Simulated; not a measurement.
# C₆H₁₂BNSi₂: one molecule under many settings

Aim: run C₆H₁₂BNSi₂ under a spread of inputs, and see what each costs and gives.

Method: the settings change from run to run; program: unnamed code, Gaussian basis.

## (1) The relaxed structure

The structure was relaxed beforehand with PBE0-D4 in a triple-zeta def2 set.

22 atoms, charge 0, spin multiplicity 1.

Atoms are counted from 1 here; the program's logs count them from 0.

Bond lengths: B1–N2 1.403 Å, B1–H11 1.196 Å, B1–H12 1.196 Å, N2–Si3 1.769 Å, N2–C5 1.422 Å, Si3–Si4 2.345 Å, Si3–H13 1.491 Å, Si3–H14 1.483 Å, Si4–H15 1.487 Å, Si4–H16 1.489 Å, Si4–H17 1.486 Å, C5–C6 1.391 Å, C5–C10 1.391 Å, C6–C7 1.386 Å, C6–H18 1.085 Å, C7–C8 1.386 Å, C7–H19 1.084 Å, C8–C9 1.388 Å and more. Angles: N2–B1–H11 118.7°, N2–B1–H12 119.6°, H11–B1–H12 121.7°, B1–N2–Si3 121.5°, B1–N2–C5 122.0°, Si3–N2–C5 116.5°, N2–Si3–Si4 109.4°, N2–Si3–H13 110.9°, N2–Si3–H14 107.1°, Si4–Si3–H13 109.7°, Si4–Si3–H14 111.7°, H13–Si3–H14 108.0°, Si3–Si4–H15 109.8°, Si3–Si4–H16 108.7°, Si3–Si4–H17 111.9°, H15–Si4–H16 108.7°, H15–Si4–H17 109.2°, H16–Si4–H17 108.5° and more.

Coordinates:

```csv
atom,x (Å),y (Å),z (Å)
B1,-1.3327,-2.3276,-0.6364
N2,-0.9718,-1.1223,-0.0146
Si3,-1.4570,-0.7577,1.6474
Si4,0.3709,0.1295,2.8174
C5,-0.1633,-0.1512,-0.6667
C6,-0.5197,1.1934,-0.6346
C7,0.2815,2.1447,-1.2465
C8,1.4433,1.7651,-1.8992
C9,1.8007,0.4247,-1.9318
C10,1.0087,-0.5282,-1.3143
H11,-1.9887,-3.1171,-0.0226
H12,-0.9879,-2.5375,-1.7624
H13,-2.5873,0.2138,1.6707
H14,-1.9307,-2.0261,2.2517
H15,1.5937,-0.6619,2.5162
H16,0.0915,0.0407,4.2776
H17,0.6138,1.5533,2.4698
H18,-1.4398,1.4929,-0.1446
H19,-0.0109,3.1879,-1.2168
H20,2.0693,2.5089,-2.3774
H21,2.7115,0.1175,-2.4331
H22,1.2953,-1.5729,-1.3213
```

## (2) LC-wPBE/def2-SVPD

Options: charge +1, multiplicity 2, restricted open-shell orbitals, density fitting with cc-pVTZ-jkfit.

in.yaml

```yaml
crystal:
  periodic: [false, false, false]
  atoms:
    - {symbol: B, position_ang: [-1.332704, -2.327582, -0.636364]}
    - {symbol: N, position_ang: [-0.971760, -1.122283, -0.014623]}
    - {symbol: Si, position_ang: [-1.457050, -0.757667, 1.647438]}
    - {symbol: Si, position_ang: [0.370908, 0.129528, 2.817439]}
    - {symbol: C, position_ang: [-0.163303, -0.151174, -0.666664]}
    - {symbol: C, position_ang: [-0.519688, 1.193427, -0.634627]}
    - {symbol: C, position_ang: [0.281516, 2.144697, -1.246497]}
    - {symbol: C, position_ang: [1.443342, 1.765058, -1.899181]}
    - {symbol: C, position_ang: [1.800744, 0.424698, -1.931835]}
    - {symbol: C, position_ang: [1.008701, -0.528230, -1.314327]}
    - {symbol: H, position_ang: [-1.988694, -3.117107, -0.022603]}
    - {symbol: H, position_ang: [-0.987899, -2.537540, -1.762364]}
    - {symbol: H, position_ang: [-2.587308, 0.213822, 1.670687]}
    - {symbol: H, position_ang: [-1.930744, -2.026130, 2.251738]}
    - {symbol: H, position_ang: [1.593731, -0.661869, 2.516157]}
    - {symbol: H, position_ang: [0.091453, 0.040728, 4.277629]}
    - {symbol: H, position_ang: [0.613834, 1.553333, 2.469806]}
    - {symbol: H, position_ang: [-1.439801, 1.492853, -0.144555]}
    - {symbol: H, position_ang: [-0.010915, 3.187941, -1.216761]}
    - {symbol: H, position_ang: [2.069291, 2.508902, -2.377443]}
    - {symbol: H, position_ang: [2.711452, 0.117505, -2.433104]}
    - {symbol: H, position_ang: [1.295295, -1.572909, -1.321344]}
basis:
  gaussian: {orbitals: def2-SVPD, fitting: {mean_field: cc-pVTZ-jkfit}}
total_charge: 1
magnetization: {spin_polarized: false, initial_magnetization: 1}
hamiltonian: {xc: {name: LC-wPBE}}
```

Started as:

```sh
> dft run in.yaml --threads 4 --pin off --events-out ev --progress --plain --max-ram 66560MiB --backend cuda --devices 0, --max-vram 37GiB
```

The log of the run:

```text
Functional definition: LC-wPBE
  name "LC-wPBE"
  cite "Vydrov & Scuseria, J. Chem. Phys. 125, 234109 (2006) doi:10.1063/1.2409292"
  cite "Heyd & Scuseria, J. Chem. Phys. 120, 7274 (2004) doi:10.1063/1.1668634"
  cite "Ernzerhof & Perdew, J. Chem. Phys. 109, 3313 (1998) doi:10.1063/1.476928"
  cite "Perdew, Burke & Ernzerhof, Phys. Rev. Lett. 77, 3865 (1996) doi:10.1103/PhysRevLett.77.3865"
  parent pbe
  parameter omega = 0.4/bohr
  exchange = pbe_x_sr(omega) + exact_x_lr(omega)
  correlation = pbe_c
1234 factors; integrals over basis functions are off by at most 1.4e-1 eV
1234 factors; integrals over basis functions are off by at most 4.2e-4 eV
mean field evaluation 1: about -24298.7545 eV, gradient 5.9e1 eV
mean field evaluation 2: about -24298.7556 eV, gradient 5.9e1 eV
mean field evaluation 4: about -24308.8330 eV, gradient 8.8e0 eV
mean field evaluation 8: about -24309.2379 eV, gradient 2.3e-1 eV
mean field evaluation 16: about -24309.2409 eV, gradient 1.3e-2 eV
mean field evaluation 32: about -23853.0208 eV, gradient 2.9e2 eV
mean field -24309.24092354 eV, -893.3481265448 hartree, gradient 2.8e-5 eV, S^2 0.750000; 5 other end points of the search recorded, 0 dependent functions left out
reference -24309.24092355 eV, -893.3481265453 hartree; 44, 43 occupied and 260, 261 virtual orbitals, 1234 factors
Total energy: -24309.24092355 eV, -893.3481265453 hartree
```

It took 16 s on 1 × H100 (card shared with other runs) with 4 threads of AMD EPYC 7R13, shared host.

## (3) RPBE/x2c-TZVPPall

Set apart from the defaults: the search for lower states set to off.

Changes to in.yaml since step 2:

```diff
@@ -26,5 +26,4 @@
 basis:
-  gaussian: {orbitals: def2-SVPD, fitting: {mean_field: cc-pVTZ-jkfit}}
-total_charge: 1
-magnetization: {spin_polarized: false, initial_magnetization: 1}
-hamiltonian: {xc: {name: LC-wPBE}}
+  gaussian: {orbitals: x2c-TZVPPall}
+hamiltonian: {xc: {name: RPBE}}
+scf: {lower_state_search: off}
```

Launched as before.

The log of the run (excerpt; [...] marks lines left out):

```text
Functional definition: RPBE
  name "RPBE"
  cite "Hammer, Hansen & Nørskov, Phys. Rev. B 59, 7413 (1999) doi:10.1103/PhysRevB.59.7413"
  cite "Perdew, Burke & Ernzerhof, Phys. Rev. Lett. 77, 3865 (1996) doi:10.1103/PhysRevLett.77.3865"
[...]
2717 factors; their error is unknown
[...]
mean field -24379.26897596 eV, -895.9216100044 hartree, gradient 8.0e-6 eV, S^2 0.000000; 0 other end points of the search recorded, 0 dependent functions left out
reference -24379.26904128 eV, -895.9216124051 hartree; 44, 44 occupied and 456, 456 virtual orbitals, 2717 factors
Total energy: -24379.26904128 eV, -895.9216124051 hartree
Relativity: scalar
Checks for a lower state left out: stability, starts, cluster_reference, orbital_swaps, neighbouring_geometries, increment
```

It took 7.5 s on 1 × H100 (card shared with other runs) with 4 threads of AMD EPYC 7R13, shared host.

## (4) SVWN5/6-31++G**

Changes to in.yaml since step 3:

```diff
@@ -26,4 +26,4 @@
 basis:
-  gaussian: {orbitals: x2c-TZVPPall}
-hamiltonian: {xc: {name: RPBE}}
-scf: {lower_state_search: off}
+  gaussian: {orbitals: "6-31++G**"}
+hamiltonian: {xc: {name: SVWN5}}
+output: {forces: true}
```

Started as:

```sh
> dft run in.yaml --threads 4 --pin off --events-out ev --progress --plain --max-ram 66560MiB --backend cpu
```

The log of the run (excerpt; [...] marks lines left out):

```text
Functional definition: SVWN5
  name "SVWN5"
  cite "Dirac, Proc. Camb. Phil. Soc. 26, 376 (1930) doi:10.1017/S0305004100016108"
  cite "Slater, Phys. Rev. 81, 385 (1951) doi:10.1103/PhysRev.81.385"
  cite "Vosko, Wilk & Nusair, Can. J. Phys. 58, 1200 (1980) doi:10.1139/p80-159"
[...]
2723 factors; their error is unknown
[...]
mean field -24197.58762932 eV, -889.2449436637 hartree, gradient 4.0e-5 eV, S^2 0.000000; 0 other end points of the search recorded, 0 dependent functions left out
[...]
reference -24197.58776383 eV, -889.2449486066 hartree; 44, 44 occupied and 226, 226 virtual orbitals, 2723 factors
Total energy: -24197.58776383 eV, -889.2449486066 hartree
Atom 0 at    -1.332704    -2.327582    -0.636364 Å, force     0.047954     0.115028     0.119426 eV/Å
Atom 1 at    -0.971760    -1.122283    -0.014623 Å, force     0.110346     0.004044    -0.291873 eV/Å
[...]
Atom 12 at    -2.587308     0.213822     1.670687 Å, force    -0.174727     0.173475    -0.018602 eV/Å
Atom 13 at    -1.930744    -2.026130     2.251738 Å, force    -0.082185    -0.230391     0.059533 eV/Å
Atom 14 at     1.593731    -0.661869     2.516157 Å, force     0.187802    -0.124335    -0.048121 eV/Å
Atom 15 at     0.091453     0.040728     4.277629 Å, force    -0.043480    -0.014746     0.220005 eV/Å
Atom 16 at     0.613834     1.553333     2.469806 Å, force     0.038293     0.227387    -0.068483 eV/Å
Atom 17 at    -1.439801     1.492853    -0.144555 Å, force    -0.432596     0.113061     0.241542 eV/Å
Atom 18 at    -0.010915     3.187941    -1.216761 Å, force    -0.130229     0.449613     0.014418 eV/Å
Atom 19 at     2.069291     2.508902    -2.377443 Å, force     0.271790     0.322528    -0.204668 eV/Å
Atom 20 at     2.711452     0.117505    -2.433104 Å, force     0.391842    -0.136256    -0.212836 eV/Å
Atom 21 at     1.295295    -1.572909    -1.321344 Å, force     0.095822    -0.491188     0.011093 eV/Å
Dipole moment:     0.148670     0.273512     0.060847 e Å
```

Wall time 4.7 s (4 threads of AMD EPYC 7R13, shared host).

Largest force 0.508 eV/Å, dipole 1.52 D.

## (5) LC-wPBE/6-31G

Changes to in.yaml since step 4:

```diff
@@ -26,4 +26,4 @@
 basis:
-  gaussian: {orbitals: "6-31++G**"}
-hamiltonian: {xc: {name: SVWN5}}
+  gaussian: {orbitals: 6-31G}
+hamiltonian: {xc: {name: LC-wPBE}}
 output: {forces: true}
```

The command is unchanged.

The log of the run (excerpt; [...] marks lines left out):

```text
Functional definition: LC-wPBE
  name "LC-wPBE"
  cite "Vydrov & Scuseria, J. Chem. Phys. 125, 234109 (2006) doi:10.1063/1.2409292"
  cite "Heyd & Scuseria, J. Chem. Phys. 120, 7274 (2004) doi:10.1063/1.1668634"
  cite "Ernzerhof & Perdew, J. Chem. Phys. 109, 3313 (1998) doi:10.1063/1.476928"
  cite "Perdew, Burke & Ernzerhof, Phys. Rev. Lett. 77, 3865 (1996) doi:10.1103/PhysRevLett.77.3865"
  parent pbe
[...]
1684 factors; integrals over basis functions are off by at most 2.1e-4 eV
724 factors; integrals over basis functions are off by at most 1.2e-5 eV
[...]
mean field -24323.79299567 eV, -893.8829053319 hartree, gradient 6.0e-5 eV, S^2 0.000000; 0 other end points of the search recorded, 0 dependent functions left out
[...]
reference -24323.79299568 eV, -893.8829053322 hartree; 44, 44 occupied and 78, 78 virtual orbitals, 1684 factors
[...]
Atom 12 at    -2.587308     0.213822     1.670687 Å, force    -0.144740     0.119006     0.019713 eV/Å
Atom 13 at    -1.930744    -2.026130     2.251738 Å, force    -0.050034    -0.141499     0.090819 eV/Å
Atom 14 at     1.593731    -0.661869     2.516157 Å, force     0.127628    -0.085684    -0.022814 eV/Å
Atom 15 at     0.091453     0.040728     4.277629 Å, force    -0.022775    -0.008371     0.175946 eV/Å
Atom 16 at     0.613834     1.553333     2.469806 Å, force     0.022594     0.155204    -0.037941 eV/Å
Atom 17 at    -1.439801     1.492853    -0.144555 Å, force    -0.026119     0.018579    -0.009520 eV/Å
Atom 18 at    -0.010915     3.187941    -1.216761 Å, force     0.001202     0.018787    -0.000557 eV/Å
Atom 19 at     2.069291     2.508902    -2.377443 Å, force     0.010349     0.011348    -0.008377 eV/Å
Atom 20 at     2.711452     0.117505    -2.433104 Å, force     0.011270     0.000978    -0.010758 eV/Å
Atom 21 at     1.295295    -1.572909    -1.321344 Å, force     0.003536    -0.015898    -0.004292 eV/Å
Dipole moment:     0.141475     0.266483     0.098172 e Å
```

Wall time 4 s (4 threads of AMD EPYC 7R13, shared host).

Largest force 1.174 eV/Å, dipole 1.52 D.

## (6) rPW86-PBE/def2-TZVPP

Options: D3(BJ) with three-body dispersion.

Changes to in.yaml since step 5:

```diff
@@ -26,4 +26,4 @@
 basis:
-  gaussian: {orbitals: 6-31G}
-hamiltonian: {xc: {name: LC-wPBE}}
+  gaussian: {orbitals: def2-TZVPP}
+hamiltonian: {xc: {name: rPW86-PBE}, dispersion: d3bjatm}
 output: {forces: true}
```

Started as:

```sh
> dft run in.yaml --threads 4 --pin off --events-out ev --progress --plain --max-ram 66560MiB --backend cuda --devices 0, --max-vram 37GiB
```

The log of the run (excerpt; [...] marks lines left out):

```text
Functional definition: rPW86-PBE
  name "rPW86-PBE"
  cite "Murray, Lee & Langreth, J. Chem. Theory Comput. 5, 2754 (2009) doi:10.1021/ct900365q"
  cite "Perdew, Burke & Ernzerhof, Phys. Rev. Lett. 77, 3865 (1996) doi:10.1103/PhysRevLett.77.3865"
  parent pbe
[...]
2688 factors; their error is unknown
[...]
mean field -24379.75820829 eV, -895.9395889609 hartree, gradient 4.3e-5 eV, S^2 0.000000; 0 other end points of the search recorded, 0 dependent functions left out
[...]
reference -24379.75838352 eV, -895.9395954005 hartree; 44, 44 occupied and 456, 456 virtual orbitals, 2688 factors
Total energy: -24380.50672862 eV, -895.9670965757 hartree
Atom 0 at    -1.332704    -2.327582    -0.636364 Å, force    -0.116375    -0.371689    -0.164374 eV/Å
Atom 1 at    -0.971760    -1.122283    -0.014623 Å, force    -0.111223    -0.197157    -0.036903 eV/Å
[...]
Atom 12 at    -2.587308     0.213822     1.670687 Å, force    -0.049852     0.040824     0.005738 eV/Å
Atom 13 at    -1.930744    -2.026130     2.251738 Å, force    -0.025283    -0.045378     0.027936 eV/Å
Atom 14 at     1.593731    -0.661869     2.516157 Å, force     0.054113    -0.026226    -0.009843 eV/Å
Atom 15 at     0.091453     0.040728     4.277629 Å, force    -0.000792     0.000750     0.057894 eV/Å
Atom 16 at     0.613834     1.553333     2.469806 Å, force     0.020762     0.054770    -0.010759 eV/Å
Atom 17 at    -1.439801     1.492853    -0.144555 Å, force    -0.085802     0.037473     0.039530 eV/Å
Atom 18 at    -0.010915     3.187941    -1.216761 Å, force    -0.028782     0.105487     0.002695 eV/Å
Atom 19 at     2.069291     2.508902    -2.377443 Å, force     0.064099     0.075378    -0.046873 eV/Å
Atom 20 at     2.711452     0.117505    -2.433104 Å, force     0.092659    -0.030053    -0.050206 eV/Å
Atom 21 at     1.295295    -1.572909    -1.321344 Å, force     0.030328    -0.100112    -0.000597 eV/Å
Dipole moment:     0.142082     0.259580     0.018166 e Å
```

It took 11 s on 1 × H100 (card shared with other runs) with 4 threads of AMD EPYC 7R13, shared host.

Largest force 0.466 eV/Å, dipole 1.42 D.

[end of part 1 of 2]
